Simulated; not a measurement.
# Hf: stress in a strained cell

Hf is deformed so: zz strain of -1 %. What stress and forces result, by LAPW, PAW and all-electron datasets made for the crystal?

Computed with an electronic-structure code (DFT PBEsol, scalar-relativistic, unless a step's input says otherwise).

## (1) The structure to begin with

Symmetry: P6_3/mmc, No. 194, hexagonal system. The conventional cell has a = 3.197 Å, b = 3.197 Å, c = 5.058 Å, α = 90.00°, β = 90.00°, γ = 120.00°. Hf (site symmetry -6m2) has 12 Hf at 3.13 to 3.20 Å as nearest neighbours.

Structure file:

```
CELL_PARAMETERS angstrom
3.19670 0.00000 0.00000
-1.59835 2.76842 0.00000
0.00000 0.00000 5.05780
ATOMIC_POSITIONS crystal
Hf 0.33333 0.66667 0.25000
Hf 0.66667 0.33333 0.75000
```

Atoms are numbered in the order of the input: Hf1, Hf2.

## (2) The deformed structure

Space group P6_3/mmc before, P6_3/mmc after.

## (3) LAPW, all electrons

Contents of input.yaml:

```yaml
crystal:
  lattice:
    - [3.1966985242, 0.0, 0.0]
    - [-1.5983492621, 2.7684221302, 0.0]
    - [0.0, 0.0, 5.007222]
  atoms:
    - { symbol: Hf, position: [0.3333333333, 0.6666666667, 0.25] }
    - { symbol: Hf, position: [0.6666666667, 0.3333333333, 0.75] }
kpoints:
  mp_grid: { grid: [13, 13, 7] }
  band_path:
    path:
      - [0.0, 0.0, 0.0]
      - [0.5, 0.0, 0.0]
      - [0.3333333333, 0.3333333333, 0.0]
      - [0.0, 0.0, 0.0]
      - [0.0, 0.0, 0.5]
      - [0.5, 0.0, 0.5]
      - [0.3333333333, 0.3333333333, 0.5]
      - [0.0, 0.0, 0.5]
      - [0.5, 0.0, 0.5]
    npoints: 5
scf:
  occupations: { method: fermi_dirac, width: 0.05 }
hamiltonian:
  xc: pbesol
  pseudopotentials: { kind: all_electron, lapw: { basis_error: 0.0005 } }
output:
  forces: true
  stress: true
  eigenvalues: true
```

Command:

```console
$ dft run input.yaml --threads 1 --pin off --max-ram 3072MiB --backend cpu --events-out ev --progress --plain --runs-dir out
```

Output, cut to the lines that bear on the results:

```text
LAPW: plane waves up to 7.838 Å⁻¹, error target 5.0e-4 eV per atom; small_component_spin mean_spin; Hf in spheres of 1.555 Å, 36 of its electrons in bands, Dirac shells []
[...]
Pseudopotentials: kind: all_electron
Pseudopotential: Hf, LAPW, valence charge 36, Koelling and Harmon's equation, gaussian nucleus
Functional definition: PBEsol
[...]
Crystal: 2 atoms, lattice volume = 44.313 Å³
Basis set: ecut = 234.0587483505722 eV, 361 PW (Γ), exchange–correlation at level 2
Bands: 44, of which v1, the nominal top of the filled ones, is band 36 counted from 1 (35 counted from 0)
Symmetry: 24 space group operations
Space group: P63/mmc (ITA 194), of the structure as read, at distance tolerance 3.5e-5 Å
k-points: 84 of 1183
[...]
SCF iter   1: F=—  HF=-820254.124835 eV  |F-HF|=—  |Δ(HF+E_count)|=         —  Δρ=2.37e-2  dr2=2.20e-1  ethr=3.05e-4  ⟨swp⟩=2.5  Hψ=22889  notcnv=0
[...]
the basis was enlarged: its passes take 651.1 KiB over the memory plan, 1 of 1 planned eigensolver slots
[...]
SCF iter   9: F=-820253.859169 eV  HF=-820253.859169 eV  |F-HF|=2.28e-8  |Δ(HF+E_count)|=   1.28e-7  Δρ=1.08e-5  dr2=5.73e-8  ethr=7.15e-10  ⟨swp⟩=2.0  Hψ=11045  notcnv=0
[...]
NSCF: frozen V_eff on 41 k-points
SCF converged after 9 iterations
Free energy (F): -820253.859169 eV
[...]
E sigma→0 (E₀):  -820253.852651 eV
Entropy (-TS):   -0.013035 eV (-6.517 meV/atom)
Fermi energy:    20.283669 eV
[...]
--- Forces (eV/Å), atoms counted from 1 ---
  atom   1  Hf     0.00000000    -0.00000000    -0.00000000
  atom   2  Hf    -0.00000000     0.00000000     0.00000000
[...]
--- Stress (GPa, compression-positive) ---
       -2.997795       0.000000      -0.000000
        0.000000      -2.997795      -0.000000
       -0.000000      -0.000000      -1.845281
  P = ⅓ Tr σ = -2.6136 GPa (-26.136 kbar)
--- Band table (eV; the first three rows and the last of 84) ---
[...]
```

It took 41 s on 1 thread of Arm Neoverse V2, shared host; peak memory 0.47 GiB.

This run gives: pressure -2.61 GPa; no gap.

## (4) Frozen-core PAW

Contents of input.yaml:

```yaml
crystal:
  lattice:
    - [3.1966985242, 0.0, 0.0]
    - [-1.5983492621, 2.7684221302, 0.0]
    - [0.0, 0.0, 5.007222]
  atoms:
    - { symbol: Hf, position: [0.3333333333, 0.6666666667, 0.25] }
    - { symbol: Hf, position: [0.6666666667, 0.3333333333, 0.75] }
kpoints:
  mp_grid: { grid: [13, 13, 7] }
scf:
  occupations: { method: fermi_dirac, width: 0.05 }
hamiltonian:
  xc: pbesol
  pseudopotentials: { kind: paw }
output:
  forces: true
  stress: true
  eigenvalues: true
  efg: { contact_densities: true }
```

Command:

```console
$ dft run input.yaml --threads 1 --pin off --max-ram 3072MiB --backend cpu --events-out ev --progress --plain --runs-dir out
```

Output, cut to the lines that bear on the results:

```text
Hf: output.efg is read without spin–orbit coupling, which moves field gradients at and beside such atoms by some per cent and up to a factor of two; PAW files take it under magnetization.noncollinear and magnetization.spin_orbit
[...]
Pseudopotentials: kind: paw
Pseudopotential: Hf, paw, valence charge 26, recommended cutoff 420 eV (normal)
[... 1 set-up line as earlier in the session ...]
[...]
Crystal: 2 atoms, lattice volume = 44.313 Å³
Basis set: ecut = 420 eV, 881 PW (Γ), exchange–correlation on 48×48×72 points (8 copies of the dense FFT grid, shifted against one another)
Bands: 32, of which v1, the nominal top of the filled ones, is band 26 counted from 1 (25 counted from 0)
[... 2 set-up lines as earlier in the session ...]
k-points: 84 of 1183
[...]
SCF converged after 6 iterations
Free energy (F): -31196.046115 eV
[...]
E sigma→0 (E₀):  -31196.039593 eV
Entropy (-TS):   -0.013044 eV (-6.522 meV/atom)
Fermi energy:    19.960756 eV
[...]
--- Forces (eV/Å), atoms counted from 1 ---
  atom   1  Hf     0.00000000    -0.00000000    -0.00000000
  atom   2  Hf     0.00000000     0.00000000     0.00000000
[...]
--- Stress (GPa, compression-positive) ---
       -3.020408       0.000000      -0.000000
       -0.000000      -3.020408      -0.000000
       -0.000000      -0.000000      -1.870534
  P = ⅓ Tr σ = -2.6371 GPa (-26.371 kbar)
--- PAW observables at the nuclei: V_zz in 10²¹ V/m², potentials from the cell's mean, atoms counted from 1 ---
  atom   1  Hf V_zz =   +10.310108   η = 0.0000   by run symmetry: allowed
            electrostatic potential = -14183.731807 V   contact ρ = 7519152.239386 e/Å³
  atom   2  Hf V_zz =   +10.310108   η = 0.0000   by run symmetry: allowed
            electrostatic potential = -14183.731807 V   contact ρ = 7519152.239386 e/Å³
--- Band table (eV; the first three rows and the last of 84) ---
[...]
```

It took 6.3 s on 1 thread of Arm Neoverse V2, shared host; peak memory 0.42 GiB.

Result: pressure -2.64 GPa; no gap; Vzz Hf1 10.31 (η = 0.00) (10²¹ V/m²).

## (5) Datasets made for this crystal

Changes to input.yaml since step 4:

```diff
@@ -14,3 +14,3 @@
   xc: pbesol
-  pseudopotentials: { kind: paw }
+  pseudopotentials: { kind: all_electron, datasets: crystal }
 output:
```

Command:

```console
$ dft run input.yaml --threads 1 --pin off --max-ram 3072MiB --backend cpu --events-out ev --progress --plain --runs-dir out
```

Output, cut to the lines that bear on the results:

```text
[...]
band count auto-derived: 35 (N_el = 52.0; filled up to band 26; 32 by the electrons, moments and atoms)
Hf: output.efg is read without spin–orbit coupling, which moves field gradients at and beside such atoms by some per cent and up to a factor of two; PAW files take it under magnetization.noncollinear and magnetization.spin_orbit
[...]
[... 1 set-up line as earlier in the session ...]
Pseudopotential: Hf, paw, valence charge 26, recommended cutoff 400 eV (normal), Koelling and Harmon's equation, gaussian nucleus
[... 1 set-up line as earlier in the session ...]
[...]
Crystal: 2 atoms, lattice volume = 44.313 Å³
Basis set: ecut = 400 eV, 797 PW (Γ), exchange–correlation on 48×48×72 points (8 copies of the dense FFT grid, shifted against one another)
Bands: 35, of which v1, the nominal top of the filled ones, is band 26 counted from 1 (25 counted from 0)
[... 1 set-up line as earlier in the session ...]
[...]
Fermi energy:    20.283614 eV
[...]
  The terms above E_closure are by the made datasets' own strengths, without shells solved beside the bands.
--- Forces (eV/Å), atoms counted from 1 ---
  atom   1  Hf     0.00000000    -0.00000000    -0.00000000
  atom   2  Hf     0.00000000     0.00000000     0.00000000
[...]
--- Stress (GPa, compression-positive) ---
       -2.999563      -0.000000      -0.000000
        0.000000      -2.999563      -0.000000
       -0.000000      -0.000000      -1.847047
  P = ⅓ Tr σ = -2.6154 GPa (-26.154 kbar)
--- PAW observables at the nuclei: V_zz in 10²¹ V/m², potentials from the cell's mean, atoms counted from 1 ---
  atom   1  Hf V_zz =   +10.210155   η = 0.0000   by run symmetry: allowed
            electrostatic potential = -14181.037693 V   contact ρ = 7515639.614639 e/Å³
  atom   2  Hf V_zz =   +10.210155   η = 0.0000   by run symmetry: allowed
            electrostatic potential = -14181.037693 V   contact ρ = 7515639.614639 e/Å³
--- Band table (eV; the first three rows and the last of 84) ---
[...]
```

Wall time 22 s (1 thread of Arm Neoverse V2, shared host); peak memory 0.69 GiB.

Read from it: pressure -2.62 GPa; no gap; Vzz Hf1 10.21 (η = 0.00) (10²¹ V/m²).

## (6) Stress and forces compared

Stress (GPa, compression positive):

```csv
method,xx,yy,zz,yz,xz,xy
LAPW,-3.00,-3.00,-1.85,0.00,0.00,0.00
PAW,-3.02,-3.02,-1.87,0.00,0.00,0.00
crystal datasets,-3.00,-3.00,-1.85,0.00,0.00,0.00
```

| method | pressure (GPa) | Vzz Hf1 (10²¹ V/m²) | SCF cycles, all passes |
| --- | --- | --- | --- |
| LAPW | -2.61 | – | 9 |
| PAW | -2.64 | 10.31 | 6 |
| crystal datasets | -2.62 | 10.21 | 9 |

## (7) Summary of results

| quantity | value |
| --- | --- |
| pressure | LAPW -2.61, PAW -2.64, crystal datasets -2.62 GPa |
| largest shear or deviatoric stress (LAPW) | 0.77 GPa |

**Reading.** The largest part of the stress beyond the pressure is 0.77 GPa in size, in the zz component; the atoms are carried along and not relaxed. No run of the undeformed cell stands beside it, so the pressure holds what the given cell had before the change. PAW: stress within 0.03 GPa of LAPW. Crystal datasets: stress within 0.01 GPa of LAPW. Spin-orbit coupling is left out, though the cell holds Hf; in elements this heavy it can shift bands and gaps by tenths of an eV.
